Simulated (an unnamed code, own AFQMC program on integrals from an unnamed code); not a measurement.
# CH2Ge (singlet): quantum Monte Carlo beside coupled cluster at distance Ge1–C2 = 2.657 Å, cc-pVDZ

How near does AFQMC come to the top of the ladder for CH2Ge (singlet)?

Program: unnamed code, Gaussian basis, and an in-house AFQMC program on its integrals; all values are calculated. Level of theory: cc-pVDZ, frozen cores. These are calculated values, not measurements.

The runs, in order: PBE (unrestricted); r2SCAN (unrestricted); PBE0 (unrestricted); B3LYP (unrestricted); wB97M-V (unrestricted); B2PLYP (unrestricted); CCSD(T) on RHF; CCSDT(Q) on RHF; Phaseless AFQMC, CISD trial on RHF; Phaseless AFQMC, single-determinant trial on RHF; UHF; CCSD(T) on UHF; CCSDT(Q) on UHF; Phaseless AFQMC, single-determinant trial on UHF.

7 further runs of the same task are left out: 7 that didn't finish.

### 1 The system

The geometry derives from a PBE0/def2-TZVP stationary point (not a proven minimum). One bond is set to the value named and the two fragments are kept rigid. No spin-orbit coupling is included. The filled d shell of Ge may be among the frozen orbitals whatever the setting's name suggests; the logs give the count.

4 atoms, charge 0, spin multiplicity 1.

Atoms are counted from 1 here; the program's logs count them from 0.

Bond lengths: Ge1–H3 1.526 Å, C2–H4 1.081 Å.

Coordinates:

```
Ge    0.0000   -0.0626    0.3934
C     0.0000    0.3106   -2.2373
H     0.0000    0.9641    1.5217
H     0.0000   -0.1560   -3.2123
```

### 2 PBE (unrestricted)

The input, in.yaml:

```yaml
crystal:
  periodic: [false, false, false]
  atoms:
    - {symbol: Ge, position_ang: [0.000000, -0.062577, 0.393381]}
    - {symbol: C, position_ang: [0.000000, 0.310644, -2.237275]}
    - {symbol: H, position_ang: [0.000000, 0.964102, 1.521740]}
    - {symbol: H, position_ang: [0.000000, -0.155999, -3.212302]}
basis:
  gaussian: {orbitals: cc-pVDZ}
magnetization: {spin_polarized: true, initial_magnetization: 0}
hamiltonian: {xc: {name: PBE}}
output: {orbitals: {seedname: orbitals}}
```

Run with:

```
$ dft run in.yaml --threads 1 --pin off --events-out ev --progress --plain --max-ram 1382MiB
```

The program printed:

```text
Functional definition: PBE
  name "PBE"
  cite "Perdew, Burke & Ernzerhof, Phys. Rev. Lett. 77, 3865 (1996) doi:10.1103/PhysRevLett.77.3865"
  parent pbe
  parameter kappa = 0.804
  parameter beta = 0.06672455060314922
  exchange = pbe_x(kappa = kappa, mu = beta*pi^2/3)
  correlation = pbe_c(beta = beta)
671 factors; their error is unknown
mean field evaluation 1: about -57554.8080 eV, gradient 4.3e1 eV
mean field evaluation 2: about -57448.3655 eV, gradient 1.0e2 eV
mean field evaluation 4: about -57554.3667 eV, gradient 4.1e1 eV
mean field evaluation 8: about -57569.2387 eV, gradient 3.5e-1 eV
mean field evaluation 16: about -57569.3308 eV, gradient 8.4e-1 eV
mean field evaluation 32: about -57569.4361 eV, gradient 8.0e-1 eV
mean field evaluation 64: about -57569.5717 eV, gradient 3.1e-1 eV
mean field evaluation 96: about -57567.8776 eV, gradient 7.9e-2 eV
mean field evaluation 128: about -57568.8756 eV, gradient 5.4e0 eV
mean field evaluation 160: about -57569.2666 eV, gradient 4.0e0 eV
mean field evaluation 192: about -57569.6329 eV, gradient 4.5e-1 eV
mean field -57569.64771857 eV, -2115.6455315487 hartree, gradient 7.9e-6 eV, S^2 0.921787; 17 other end points of the search recorded, 0 dependent functions left out
reference -57569.64774591 eV, -2115.6455325535 hartree; 20, 20 occupied and 31, 31 virtual orbitals, 671 factors
Total energy: -57569.64774591 eV, -2115.6455325535 hartree
```

It took 15 s on 1 thread of Arm Neoverse V2, shared host.

From the report: ⟨S²⟩ of the determinant 0.922 (pure singlet: 0.00). The determinant is far from a pure spin state, so its energy mixes those of several spin states (harmless only where they are near-degenerate, as at dissociation).

### 3 r2SCAN (unrestricted)

in.yaml, as its differences from that of step 2:

```diff
@@ -10,3 +10,2 @@
 magnetization: {spin_polarized: true, initial_magnetization: 0}
-hamiltonian: {xc: {name: PBE}}
-output: {orbitals: {seedname: orbitals}}
+hamiltonian: {xc: {name: r2SCAN}}
```

The command is unchanged.

The program printed (excerpt; [...] marks lines left out):

```text
Functional definition: r2SCAN
  name "r2SCAN"
  cite "Furness, Kaplan, Ning, Perdew & Sun, J. Phys. Chem. Lett. 11, 8208 (2020) doi:10.1021/acs.jpclett.0c02405"
  cite "Furness, Kaplan, Ning, Perdew & Sun, J. Phys. Chem. Lett. 11, 9248 (2020) doi:10.1021/acs.jpclett.0c03077"
  parent r2scan
[...]
671 factors; their error is unknown
[...]
mean field -57578.63557533 eV, -2115.9758291923 hartree, gradient 5.5e-6 eV, S^2 1.091044; 16 other end points of the search recorded, 0 dependent functions left out
reference -57578.63558453 eV, -2115.9758295306 hartree; 20, 20 occupied and 31, 31 virtual orbitals, 671 factors
Total energy: -57578.63558453 eV, -2115.9758295306 hartree
```

Wall time 39 s (1 thread of Arm Neoverse V2, shared host).

From the report: ⟨S²⟩ of the determinant 1.091 (pure singlet: 0.00). The determinant is far from a pure spin state, so its energy mixes those of several spin states (harmless only where they are near-degenerate, as at dissociation).

### 4 PBE0 (unrestricted)

in.yaml, as its differences from that of step 3:

```diff
@@ -10,2 +10,3 @@
 magnetization: {spin_polarized: true, initial_magnetization: 0}
-hamiltonian: {xc: {name: r2SCAN}}
+hamiltonian: {xc: {name: PBE0}}
+output: {orbitals: {seedname: orbitals}}
```

The command is unchanged.

The program printed (excerpt; [...] marks lines left out):

```text
Functional definition: PBE0
  name "PBE0"
  cite "Adamo & Barone, J. Chem. Phys. 110, 6158 (1999) doi:10.1063/1.478522"
  cite "Perdew, Burke & Ernzerhof, Phys. Rev. Lett. 77, 3865 (1996) doi:10.1103/PhysRevLett.77.3865"
  parent pbe
[...]
548 factors; integrals over basis functions are off by at most 1.2e-3 eV
[...]
mean field -57570.93545653 eV, -2115.6928550460 hartree, gradient 7.4e-6 eV, S^2 1.078676; 11 other end points of the search recorded, 0 dependent functions left out
reference -57570.93547754 eV, -2115.6928558179 hartree; 20, 20 occupied and 31, 31 virtual orbitals, 548 factors
Total energy: -57570.93547754 eV, -2115.6928558179 hartree
```

Wall time 11 s (1 thread of Arm Neoverse V2, shared host).

From the report: ⟨S²⟩ of the determinant 1.079 (pure singlet: 0.00). The determinant is far from a pure spin state, so its energy mixes those of several spin states (harmless only where they are near-degenerate, as at dissociation).

### 5 B3LYP (unrestricted)

in.yaml, as its differences from that of step 4:

```diff
@@ -10,3 +10,2 @@
 magnetization: {spin_polarized: true, initial_magnetization: 0}
-hamiltonian: {xc: {name: PBE0}}
-output: {orbitals: {seedname: orbitals}}
+hamiltonian: {xc: {name: B3LYP}}
```

Launched as before.

The program printed (excerpt; [...] marks lines left out):

```text
Functional definition: B3LYP
  name "B3LYP"
  cite "Stephens, Devlin, Chabalowski & Frisch, J. Phys. Chem. 98, 11623 (1994) doi:10.1021/j100096a001"
  cite "Becke, Phys. Rev. A 38, 3098 (1988) doi:10.1103/PhysRevA.38.3098"
  cite "Lee, Yang & Parr, Phys. Rev. B 37, 785 (1988) doi:10.1103/PhysRevB.37.785"
  cite "Vosko, Wilk & Nusair, Can. J. Phys. 58, 1200 (1980) doi:10.1139/p80-159"
[...]
548 factors; integrals over basis functions are off by at most 1.2e-3 eV
[...]
mean field -57581.04946222 eV, -2116.0645378994 hartree, gradient 1.6e-6 eV, S^2 0.996502; 13 other end points of the search recorded, 0 dependent functions left out
reference -57581.04965651 eV, -2116.0645450395 hartree; 20, 20 occupied and 31, 31 virtual orbitals, 548 factors
Total energy: -57581.04965651 eV, -2116.0645450395 hartree
```

Run time: 13 s. Hardware: 1 thread of Arm Neoverse V2, shared host.

From the report: ⟨S²⟩ of the determinant 0.997 (pure singlet: 0.00). The determinant is far from a pure spin state, so its energy mixes those of several spin states (harmless only where they are near-degenerate, as at dissociation).

### 6 wB97M-V (unrestricted)

in.yaml, as its differences from that of step 5:

```diff
@@ -10,2 +10,3 @@
 magnetization: {spin_polarized: true, initial_magnetization: 0}
-hamiltonian: {xc: {name: B3LYP}}
+hamiltonian: {xc: {name: wB97M-V}}
+output: {orbitals: {seedname: orbitals}}
```

Launched as before.

The program printed (excerpt; [...] marks lines left out):

```text
Functional definition: wB97M-V
  name "wB97M-V"
  cite "Mardirossian & Head-Gordon, J. Chem. Phys. 144, 214110 (2016) doi:10.1063/1.4952647"
  cite "Becke, J. Chem. Phys. 107, 8554 (1997) doi:10.1063/1.475007"
  cite "Vydrov & Van Voorhis, J. Chem. Phys. 133, 244103 (2010) doi:10.1063/1.3521275"
  # Of w^i u^j: cxij and so on, Table III.
[...]
  gx(w, u) = 1 - cx + cx01*u + cx10*w
  gss(w, u) = css00 + css04*u^4 + css10*w + css20*w^2 + css43*w^4*u^3
  gos(w, u) = cos00 + cos10*w + (cos20 + cos21*u)*w^2 + (cos60 + cos61*u)*w^6
[...]
      + integral(e_c_pw_mod_opposite_spin*gos(b97_w_opposite, b97_u_opposite)) + vv10(b, c)
548 factors; integrals over basis functions are off by at most 1.2e-3 eV
161 factors; integrals over basis functions are off by at most 1.1e-5 eV
[...]
mean field -57575.56702421 eV, -2115.8630620187 hartree, gradient 8.9e-6 eV, S^2 0.982446; 8 other end points of the search recorded, 0 dependent functions left out
reference -57575.56705647 eV, -2115.8630632041 hartree; 20, 20 occupied and 31, 31 virtual orbitals, 548 factors
Total energy: -57575.56705647 eV, -2115.8630632041 hartree
```

It took 39 s on 1 thread of Arm Neoverse V2, shared host.

From the report: ⟨S²⟩ of the determinant 0.982 (pure singlet: 0.00). The determinant is far from a pure spin state, so its energy mixes those of several spin states (harmless only where they are near-degenerate, as at dissociation).

### 7 B2PLYP (unrestricted)

in.yaml, as its differences from that of step 6:

```diff
@@ -10,3 +10,3 @@
 magnetization: {spin_polarized: true, initial_magnetization: 0}
-hamiltonian: {xc: {name: wB97M-V}}
-output: {orbitals: {seedname: orbitals}}
+hamiltonian: {xc: {name: B2PLYP}}
+correlation: {electrons: outside_noble_gas}
```

Launched as before.

The program printed (excerpt; [...] marks lines left out):

```text
Functional definition: B2PLYP
  name "B2PLYP"
  cite "Grimme, J. Chem. Phys. 124, 034108 (2006) doi:10.1063/1.2148954"
  cite "Becke, Phys. Rev. A 38, 3098 (1988) doi:10.1103/PhysRevA.38.3098"
  cite "Lee, Yang & Parr, Phys. Rev. B 37, 785 (1988) doi:10.1103/PhysRevB.37.785"
[...]
548 factors; integrals over basis functions are off by at most 1.2e-3 eV
[...]
mean field -57565.40325227 eV, -2115.4895502893 hartree, gradient 1.3e-6 eV, S^2 1.247175; 15 other end points of the search recorded, 0 dependent functions left out
15 core orbitals not correlated: weight in the atoms' cores, before any rotation towards them, 0.999 or more for the frozen orbitals, at most 0.000 for the correlated occupied ones
reference -57565.40338319 eV, -2115.4895551002 hartree; 5, 5 occupied and 31, 31 virtual orbitals, 548 factors
second order -5.30787143 eV of doubles, -0.00000000 eV of singles
Total energy: -57566.83650847 eV, -2115.5422214831 hartree
```

Wall time 14 s (1 thread of Arm Neoverse V2, shared host).

From the report: ⟨S²⟩ of the determinant 1.247 (pure singlet: 0.00). The determinant is far from a pure spin state, so its energy mixes those of several spin states (harmless only where they are near-degenerate, as at dissociation).

### 8 CCSD(T) on RHF

in.yaml, as its differences from that of step 7:

```diff
@@ -9,4 +9,3 @@
   gaussian: {orbitals: cc-pVDZ}
-magnetization: {spin_polarized: true, initial_magnetization: 0}
-hamiltonian: {xc: {name: B2PLYP}}
-correlation: {electrons: outside_noble_gas}
+magnetization: {spin_polarized: false}
+correlation: {method: ccsd_t, electrons: outside_noble_gas, hamiltonian_folder: ham}
```

Same command.

The program printed (excerpt; [...] marks lines left out):

```text
Functional definition: HF
  name "HF"
  cite "Fock, Z. Phys. 61, 126 (1930) doi:10.1007/BF01340294"
  parent pbe
[...]
548 factors; integrals over basis functions are off by at most 1.2e-3 eV
[...]
mean field -57526.76742382 eV, -2114.0697097818 hartree, gradient 8.2e-6 eV, S^2 0.000000; 11 other end points of the search recorded, 0 dependent functions left out; unrestricted orbitals would lower it
determinant -57526.76742382 eV, -2114.0697097818 hartree, with singles and doubles -57533.71516141 eV, -2114.3250344290 hartree
determinant -57526.35420019 eV, -2114.0545240935 hartree, with singles and doubles -57532.70379419 eV, -2114.2878673693 hartree
[...]
unrestricted determinant -57528.89244943 eV, -2114.1478030327 hartree, S^2 1.5389
15 core orbitals not correlated: weight in the atoms' cores, before any rotation towards them, 1.000 or more for the frozen orbitals, at most 0.000 for the correlated occupied ones
reference -57526.76742382 eV, -2114.0697097818 hartree; 5, 5 occupied and 31, 31 virtual orbitals, 548 factors
second order -5.60558571 eV of doubles, -0.00000000 eV of singles
cycle   1  -6.05380332 eV  change   -4.6e-1 eV  update   2.1e-1
[...]
cycle  18  -6.99741808 eV  change   -5.6e-6 eV  update   5.6e-6
perturbative correction -0.76233543 eV, -0.0280153103 hartree
WARN: these amplitudes may be one of several solutions (largest doubles amplitude 0.37, level shift 0.03 eV)
Total energy: -57534.52717732 eV, -2114.3548754634 hartree
```

Run time: 9 s. Hardware: 1 thread of Arm Neoverse V2, shared host.

From the report: correlation -7.7598 eV; T1 0.108; largest double amplitude 0.37. The report flags that the cluster equations may have other roots.

This run also writes the integrals to the folder ham.

### 9 CCSDT(Q) on RHF

in.yaml, as its differences from that of step 8:

```diff
@@ -10,2 +10,2 @@
 magnetization: {spin_polarized: false}
-correlation: {method: ccsd_t, electrons: outside_noble_gas, hamiltonian_folder: ham}
+correlation: {method: ccsdt_q, electrons: outside_noble_gas}
```

Launched as before.

The program printed (excerpt; [...] marks lines left out):

```text
Functional definition: HF
  name "HF"
  cite "Fock, Z. Phys. 61, 126 (1930) doi:10.1007/BF01340294"
  parent pbe
[...]
962 factors; integrals over basis functions are off by at most 1.8e-7 eV
[...]
mean field -57526.76747455 eV, -2114.0697116463 hartree, gradient 2.0e-6 eV, S^2 0.000000; 11 other end points of the search recorded, 0 dependent functions left out; unrestricted orbitals would lower it
[...]
determinant -57526.76747455 eV, -2114.0697116463 hartree, with singles and doubles -57533.71520943 eV, -2114.3250361936 hartree
determinant -57526.35424994 eV, -2114.0545259220 hartree, with singles and doubles -57532.70385269 eV, -2114.2878695192 hartree
[...]
unrestricted determinant -57528.89250372 eV, -2114.1478050279 hartree, S^2 1.5388
15 core orbitals not correlated: weight in the atoms' cores, before any rotation towards them, 1.000 or more for the frozen orbitals, at most 0.000 for the correlated occupied ones
reference -57526.76747455 eV, -2114.0697116463 hartree; 5, 5 occupied and 31, 31 virtual orbitals, 962 factors
second order -5.60562054 eV of doubles, -0.00000000 eV of singles
cycle   1  -6.05380514 eV  change   -4.6e-1 eV  update   2.3e-1
[...]
cycle  34  -7.68083460 eV  change   -5.3e-7 eV  update   9.6e-7
perturbative correction -0.20903548 eV, -0.0076819123 hartree
WARN: these amplitudes may be one of several solutions (largest doubles amplitude 0.53, level shift 0.03 eV)
Total energy: -57534.65734463 eV, -2114.3596590238 hartree
```

Run time: 16 s. Hardware: 1 thread of Arm Neoverse V2, shared host.

From the report: correlation -7.8899 eV; T1 0.130; largest double amplitude 0.53. The report flags that the cluster equations may have other roots.

### 10 Phaseless AFQMC, CISD trial on RHF

It reads the integrals that the CCSD(T) run on this determinant wrote.

Run with:

```
$ afqmc ham --method phaseless --trial cisd --walkers 60 --populations 1 --least-time 40 --time-step 0.005 --steps-per-block 50 --equilibration-blocks 40 --max-blocks 300 --target-error 0.00076 --factor-cut 1e-05 --seed 2381 --release-times 0.24,0.51,0.99,1.62,2.4 --release-step 0.03 --release-every 4 --taylor-order 6
```

The program printed:

```text
orbitals 36  electrons 5 5  factors 268 of 548
reference energy -2114.06970978 Eh
CCSD correlation -0.25714992 Eh in 19 cycles, weight of the determinant in the CISD state 0.6329
energy of the start -2114.326860 Eh
 block  time / (1/Eh)  mean weight  energy / Eh
     1     0.250  1.0014  -2114.322859
     2     0.500  1.0002  -2114.324624
     3     0.750  0.9990  -2114.330594
     4     1.000  0.9998  -2114.330676
     5     1.250  1.0004  -2114.334322
     6     1.500  0.9996  -2114.337946
     7     1.750  0.9979  -2114.338309
     8     2.000  1.0017  -2114.335859
     9     2.250  1.0013  -2114.336316
    10     2.500  0.9970  -2114.332860
    17     4.250  1.0006  -2114.334789
    25     6.250  0.9998  -2114.349439
    33     8.250  1.0000  -2114.337617
    41    10.250  0.9972  -2114.361078
    49    12.250  0.9997  -2114.343119
    57    14.250  0.9984  -2114.338188
    65    16.250  1.0007  -2114.350330
    73    18.250  1.0012  -2114.358052
    81    20.250  1.0016  -2114.364098
    89    22.250  1.0011  -2114.349517
    97    24.250  1.0003  -2114.346078
   105    26.250  0.9994  -2114.345706
   113    28.250  1.0002  -2114.349385
   121    30.250  1.0003  -2114.349853
   129    32.250  1.0022  -2114.362188
   137    34.250  0.9987  -2114.381047
   145    36.250  0.9980  -2114.342844
   153    38.250  1.0004  -2114.333618
   161    40.250  1.0006  -2114.353856
   169    42.250  0.9987  -2114.337403
   177    44.250  0.9998  -2114.343813
   185    46.250  0.9987  -2114.329620
   193    48.250  0.9998  -2114.335310
   201    50.250  0.9994  -2114.335057
   209    52.250  0.9977  -2114.369514
   217    54.250  0.9990  -2114.343822
   225    56.250  1.0019  -2114.348791
   233    58.250  0.9989  -2114.342006
   241    60.250  0.9986  -2114.344457
   249    62.250  0.9984  -2114.314261
   257    64.250  0.9997  -2114.352542
   265    66.250  1.0023  -2114.353650
   273    68.250  0.9997  -2114.344332
   281    70.250  0.9996  -2114.335796
   289    72.250  0.9988  -2114.330798
   297    74.250  0.9999  -2114.358003
   305    76.250  1.0009  -2114.336105
   313    78.250  1.0002  -2114.386112
   321    80.250  1.0015  -2114.343867
   329    82.250  0.9980  -2114.373894
   337    84.250  0.9968  -2114.341779
blocks merged  error / Eh  count
     1  0.000721  300
     2  0.000919  150
     4  0.001123  75
     8  0.001419  37
    16  0.001610  18
    32  0.002114  9
released: time / (1/Eh)  energy / Eh  error  mean overlap
  0.24  -2114.348303  0.001897  0.9984
  0.51  -2114.350098  0.001398  0.9969
  0.99  -2114.349422  0.001806  0.9946
  1.62  -2114.351522  0.002033  0.9915
  2.40  -2114.356904  0.002879  0.9691
energy -2114.346831 +/- 0.001610 Eh
```

Energy -57534.3083 ± 0.0438 eV. Caveats: constraint bias not in the error; error above the target; other roots. The error still grows with block length (0.0386 to 0.0575 eV), so the bar may be too small.

### 11 Phaseless AFQMC, single-determinant trial on RHF

It reads the integrals that the CCSD(T) run on this determinant wrote.

Run with:

```
$ afqmc ham --method phaseless --trial hf --walkers 120 --populations 1 --least-time 40 --time-step 0.005 --steps-per-block 20 --equilibration-blocks 160 --max-blocks 600 --target-error 0.00228 --factor-cut 1e-05 --seed 7364 --taylor-order 6
```

The program printed:

```text
orbitals 36  electrons 5 5  factors 268 of 548
reference energy -2114.06970978 Eh
CCSD correlation -0.25714992 Eh in 19 cycles, weight of the determinant in the CISD state 0.6329
energy of the start -2114.069710 Eh
 block  time / (1/Eh)  mean weight  energy / Eh
     1     0.100  1.0013  -2114.107860
     2     0.200  1.0014  -2114.137337
     3     0.300  1.0026  -2114.166479
     4     0.400  1.0007  -2114.178810
     5     0.500  1.0011  -2114.203860
     6     0.600  1.0015  -2114.203082
     7     0.700  1.0019  -2114.216253
     8     0.800  1.0004  -2114.231777
     9     0.900  1.0001  -2114.241757
    10     1.000  1.0008  -2114.253783
    20     2.000  1.0011  -2114.282996
    39     3.900  0.9983  -2114.337452
    58     5.800  0.9986  -2114.328696
    77     7.700  0.9996  -2114.357941
    96     9.600  0.9957  -2114.250458
   115    11.500  1.0018  -2114.354401
   134    13.400  1.0003  -2114.317801
   153    15.300  0.9995  -2114.354822
   172    17.200  0.9997  -2114.355110
   191    19.100  1.0005  -2114.338801
   210    21.000  1.0005  -2114.356510
   229    22.900  1.0012  -2114.305958
   248    24.800  1.0010  -2114.304224
   267    26.700  1.0007  -2114.306766
   286    28.600  1.0004  -2114.304909
   305    30.500  0.9981  -2114.340892
   324    32.400  1.0010  -2114.360613
   343    34.300  1.0014  -2114.372250
   362    36.200  0.9973  -2114.319539
   381    38.100  0.9982  -2114.318040
   400    40.000  1.0008  -2114.316830
   419    41.900  0.9991  -2114.327657
   438    43.800  0.9990  -2114.349809
   457    45.700  1.0003  -2114.309539
   476    47.600  1.0001  -2114.326014
   495    49.500  0.9973  -2114.343968
   514    51.400  0.9994  -2114.327327
   533    53.300  1.0009  -2114.375404
   552    55.200  0.9992  -2114.345464
   571    57.100  0.9977  -2114.378846
   590    59.000  0.9984  -2114.336592
   609    60.900  1.0002  -2114.433047
   628    62.800  1.0009  -2114.412976
   647    64.700  1.0001  -2114.352733
   666    66.600  1.0003  -2114.346974
   685    68.500  1.0007  -2114.301299
   704    70.400  1.0009  -2114.353002
   723    72.300  0.9992  -2114.329595
   742    74.200  1.0006  -2114.343213
blocks merged  error / Eh  count
     1  0.001443  600
     2  0.001917  300
     4  0.002510  150
     8  0.003256  75
    16  0.003927  37
    32  0.005010  18
    64  0.005637  9
energy -2114.341581 +/- 0.005010 Eh
```

Energy -57534.1654 ± 0.1363 eV. The run doesn't count as converged. Caveats: constraint bias not in the error; error not settled; error above the target; other roots.

(Continued in part 2 of 2.)
